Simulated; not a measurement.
**Ti: restoring forces**

Aim: deform Ti (atom 1 (Ti) moved by (0.000, 0.000, 0.200) Å) and compute stress, forces and field gradients with LAPW, PAW and all-electron datasets made for the crystal.

Method: DFT PBE, scalar-relativistic.

## (1) Starting point

The structure is hexagonal, space group P6_3/mmc (No. 194). Conventional cell: a = 2.950 Å, b = 2.950 Å, c = 4.686 Å, α = 90.00°, β = 90.00°, γ = 120.00°. Ti (site symmetry -6m2) is surrounded by 12 Ti at 2.90 to 2.95 Å.

Structure file:

```
CELL_PARAMETERS angstrom
2.95000 0.00000 0.00000
-1.47500 2.55477 0.00000
0.00000 0.00000 4.68600
ATOMIC_POSITIONS crystal
Ti 0.33333 0.66667 0.25000
Ti 0.66667 0.33333 0.75000
```

Atoms are numbered in the order of the input: Ti1, Ti2.

## (2) The deformed structure

Space group P6_3/mmc before, P-3m1 after.

## (3) Full-potential LAPW

Contents of input.yaml:

```yaml
crystal:
  lattice:
    - [2.9499978604, 0.0, 0.0]
    - [-1.4749989302, 2.5547730882, 0.0]
    - [0.0, 0.0, 4.686]
  atoms:
    - { symbol: Ti, position: [0.3333333333, 0.6666666667, 0.2926803244] }
    - { symbol: Ti, position: [0.6666666667, 0.3333333333, 0.75] }
kpoints:
  mp_grid: { grid: [14, 14, 8] }
scf:
  occupations: { method: fermi_dirac, width: 0.05 }
hamiltonian:
  xc: pbe
  pseudopotentials: { kind: all_electron, lapw: { basis_error: 0.00025 } }
output:
  forces: true
  stress: true
  eigenvalues: true
```

Log, shortened:

```text
LAPW: plane waves up to 8.605 Å⁻¹, error target 2.5e-4 eV per atom; small_component_spin mean_spin; Ti in spheres of 1.369 Å, 12 of its electrons in bands, Dirac shells []
[...]
Pseudopotentials: kind: all_electron
Pseudopotential: Ti, LAPW, valence charge 12, Koelling and Harmon's equation, gaussian nucleus
Functional definition: PBE
[...]
Crystal: 2 atoms, lattice volume = 35.316 Å³
Basis set: ecut = 282.13264474268703 eV, 379 PW (Γ), exchange–correlation at level 2
Bands: 16, of which v1, the nominal top of the filled ones, is band 12 counted from 1 (11 counted from 0)
Symmetry: 12 space group operations
Space group: P-3m1 (ITA 164), of the structure as read, at distance tolerance 3.3e-5 Å
k-points: 168 of 1568
[...]
SCF iter   1: F=—  HF=-46467.054768 eV  |F-HF|=—  |Δ(HF+E_count)|=         —  Δρ=3.35e-2  dr2=6.44e-1  ethr=2.67e-3  ⟨swp⟩=2.0  Hψ=18615  notcnv=0
[...]
the basis was enlarged: its passes take 847.5 KiB over the memory plan, 1 of 1 planned eigensolver slots
[...]
SCF iter   7: F=-46466.595375 eV  HF=-46466.595375 eV  |F-HF|=7.41e-9  |Δ(HF+E_count)|=   1.17e-6  Δρ=7.75e-6  dr2=1.58e-8  ethr=1.64e-8  ⟨swp⟩=2.5  Hψ=8737  notcnv=0
[...]
SCF converged after 7 iterations
Free energy (F): -46466.595375 eV
[...]
E sigma→0 (E₀):  -46466.587377 eV
Entropy (-TS):   -0.015995 eV (-7.997 meV/atom)
Fermi energy:    13.562555 eV
[...]
--- Forces (eV/Å), atoms counted from 1 ---
  atom   1  Ti     0.00000000    -0.00000000    -0.86006689
  atom   2  Ti     0.00000000     0.00000000     0.86006689
[...]
--- Stress (GPa, compression-positive) ---
       -0.393416       0.000000      -0.000000
        0.000000      -0.393416       0.000000
       -0.000000      -0.000000       0.947427
  P = ⅓ Tr σ = 0.0535 GPa (0.535 kbar)
--- Band table (eV; the first three rows and the last of 168) ---
  k-point 0: bands = ["-43.3283", "-43.1733", "-19.9398", "-19.2972", "-19.2972", "-19.2164", "-19.1793", "-19.1793", "7.4046", "10.8269", "13.8755", "14.2262", "14.2262", "14.5637", "14.5637", "14.9212"]
[...]
```

Wall time 17 s (1 thread, shared host).

Result: pressure 0.05 GPa; no gap; largest force 0.860 eV/Å.

## (4) PAW with frozen cores

input.yaml, as its differences from that of step 3:

```diff
@@ -14,3 +14,3 @@
   xc: pbe
-  pseudopotentials: { kind: all_electron, lapw: { basis_error: 0.00025 } }
+  pseudopotentials: { kind: paw }
 output:
@@ -19 +19,2 @@
   eigenvalues: true
+  efg: { contact_densities: true }
```

Log, shortened:

```text
[...]
Pseudopotentials: kind: paw
Pseudopotential: Ti, paw, valence charge 12, recommended cutoff 420 eV (normal)
Functional definition: PBE
[...]
Crystal: 2 atoms, lattice volume = 35.316 Å³
Basis set: ecut = 420 eV, 687 PW (Γ), exchange–correlation on 40×40×64 points (8 copies of the dense FFT grid, shifted against one another)
Bands: 16, of which v1, the nominal top of the filled ones, is band 12 counted from 1 (11 counted from 0)
Symmetry: 12 space group operations
Space group: P-3m1 (ITA 164), of the structure as read, at distance tolerance 3.3e-5 Å
k-points: 168 of 1568
[...]
SCF iter   1: F=—  HF=-4999.270505 eV  |F-HF|=—  |Δ(HF+E_count)|=         —  Δρ=6.72e-3  dr2=1.31e-2  ethr=1.77e-3  ⟨swp⟩=4.1  Hψ=10880  notcnv=0
[...]
  atom   1  Ti     0.00000000    -0.00000000    -0.85836634
  atom   2  Ti     0.00000000     0.00000000     0.85836634
[...]
--- Stress (GPa, compression-positive) ---
       -0.380234       0.000000       0.000000
        0.000000      -0.380234      -0.000000
        0.000000      -0.000000       0.965553
  P = ⅓ Tr σ = 0.0684 GPa (0.684 kbar)
--- PAW observables at the nuclei: V_zz in 10²¹ V/m², potentials from the cell's mean, atoms counted from 1 ---
  atom   1  Ti V_zz =    +2.179803   η = 0.0000   by run symmetry: allowed
            electrostatic potential = -2530.932657 V   contact ρ = 56791.733393 e/Å³
  atom   2  Ti V_zz =    +2.179803   η = 0.0000   by run symmetry: allowed
            electrostatic potential = -2530.932657 V   contact ρ = 56791.733393 e/Å³
--- Band table (eV; the first three rows and the last of 168) ---
  k-point 0: bands = ["-43.7328", "-43.5778", "-20.3452", "-19.7008", "-19.7008", "-19.6215", "-19.5828", "-19.5828", "6.9976", "10.4204", "13.4693", "13.8199", "13.8199", "14.1572", "14.1572", "14.5147"]
[...]
```

Wall time 3.6 s (1 thread, shared host).

Read from it: pressure 0.07 GPa; no gap; largest force 0.858 eV/Å; Vzz Ti1 2.18 (η = 0.00) (10²¹ V/m²).

## (5) All-electron PAW on datasets made for the crystal

input.yaml, as its differences from that of step 4:

```diff
@@ -14,3 +14,3 @@
   xc: pbe
-  pseudopotentials: { kind: paw }
+  pseudopotentials: { kind: all_electron, datasets: crystal }
 output:
```

Log, shortened:

```text
[...]
band count auto-derived: 13 (N_el = 8.0; filled up to band 4; 8 by the electrons, moments and atoms)
[...]
Pseudopotentials: kind: all_electron
Pseudopotential: Ti, paw, valence charge 12, recommended cutoff 260 eV (normal), Koelling and Harmon's equation, gaussian nucleus
Functional definition: PBE
[...]
Crystal: 2 atoms, lattice volume = 35.316 Å³
Basis set: ecut = 260 eV, 313 PW (Γ), exchange–correlation on 32×32×50 points (8 copies of the dense FFT grid, shifted against one another)
Bands: 13, of which v1, the nominal top of the filled ones, is band 4 counted from 1 (3 counted from 0)
Symmetry: 12 space group operations
Space group: P-3m1 (ITA 164), of the structure as read, at distance tolerance 3.3e-5 Å
k-points: 168 of 1568
[...]
SCF iter   1: F=—  HF=-46467.178483 eV  |F-HF|=—  |Δ(HF+E_count)|=         —  Δρ=6.36e-2  dr2=1.74e0  ethr=2.16e-2  ⟨swp⟩=2.1  Hψ=13642  notcnv=0
[...]
  atom   1  Ti     0.00000000    -0.00000000    -0.85998471
  atom   2  Ti     0.00000000     0.00000000     0.85998471
[...]
--- Stress (GPa, compression-positive) ---
       -0.393273       0.000000      -0.000000
        0.000000      -0.393273      -0.000000
       -0.000000      -0.000000       0.948429
  P = ⅓ Tr σ = 0.0540 GPa (0.540 kbar)
  It holds what live shells' own plane waves past their cutoff add
--- PAW observables at the nuclei: V_zz in 10²¹ V/m², potentials from the cell's mean, atoms counted from 1 ---
  atom   1  Ti V_zz =    +2.152618   η = 0.0000   by run symmetry: allowed
            electrostatic potential = -2530.850045 V   contact ρ = 56839.132590 e/Å³
  atom   2  Ti V_zz =    +2.152618   η = 0.0000   by run symmetry: allowed
            electrostatic potential = -2530.850045 V   contact ρ = 56839.132590 e/Å³
--- Band table (eV; the first three rows and the last of 168) ---
  k-point 0: bands = ["7.4046", "10.8268", "13.8755", "14.2261", "14.2261", "14.5637", "14.5637", "14.9212", "15.3176", "15.3176", "16.7018"]
[...]
```

It took 10 s on 1 thread, shared host.

Result: pressure 0.05 GPa; no gap; largest force 0.860 eV/Å; Vzz Ti1 2.15 (η = 0.00) (10²¹ V/m²).

## (6) Side by side

Stress (GPa, compression positive):

| method | xx | yy | zz | yz | xz | xy |
| --- | --- | --- | --- | --- | --- | --- |
| LAPW | -0.39 | -0.39 | 0.95 | 0.00 | 0.00 | 0.00 |
| PAW | -0.38 | -0.38 | 0.97 | 0.00 | 0.00 | 0.00 |
| crystal datasets | -0.39 | -0.39 | 0.95 | 0.00 | 0.00 | 0.00 |

Forces (eV/Å):

| atom | LAPW x | LAPW y | LAPW z | PAW x | PAW y | PAW z | crystal datasets x | crystal datasets y | crystal datasets z |
| --- | --- | --- | --- | --- | --- | --- | --- | --- | --- |
| Ti1 | 0.000 | 0.000 | -0.860 | 0.000 | 0.000 | -0.858 | 0.000 | 0.000 | -0.860 |
| Ti2 | 0.000 | 0.000 | 0.860 | 0.000 | 0.000 | 0.858 | 0.000 | 0.000 | 0.860 |

```
          method  pressure (GPa)  largest force (eV/Å)  Vzz Ti1 (10²¹ V/m²)  SCF cycles, all passes   time
            LAPW            0.05                 0.860                    –                       7   17 s
             PAW            0.07                 0.858                 2.18                       6  3.6 s
crystal datasets            0.05                 0.860                 2.15                       9   10 s
```

## (7) Results

| quantity | value |
| --- | --- |
| pressure | LAPW 0.05, PAW 0.07, crystal datasets 0.05 GPa |
| largest shear or deviatoric stress (LAPW) | 0.89 GPa |
| force on Ti1 along the move | -0.860 eV/Å |

In words: No run of the undeformed cell stands beside it, so the pressure holds what the given cell had before the change. PAW: stress within 0.02 GPa of LAPW, forces within 2 meV/Å. Crystal datasets: stress within 0.01 GPa of LAPW, forces within 1 meV/Å.
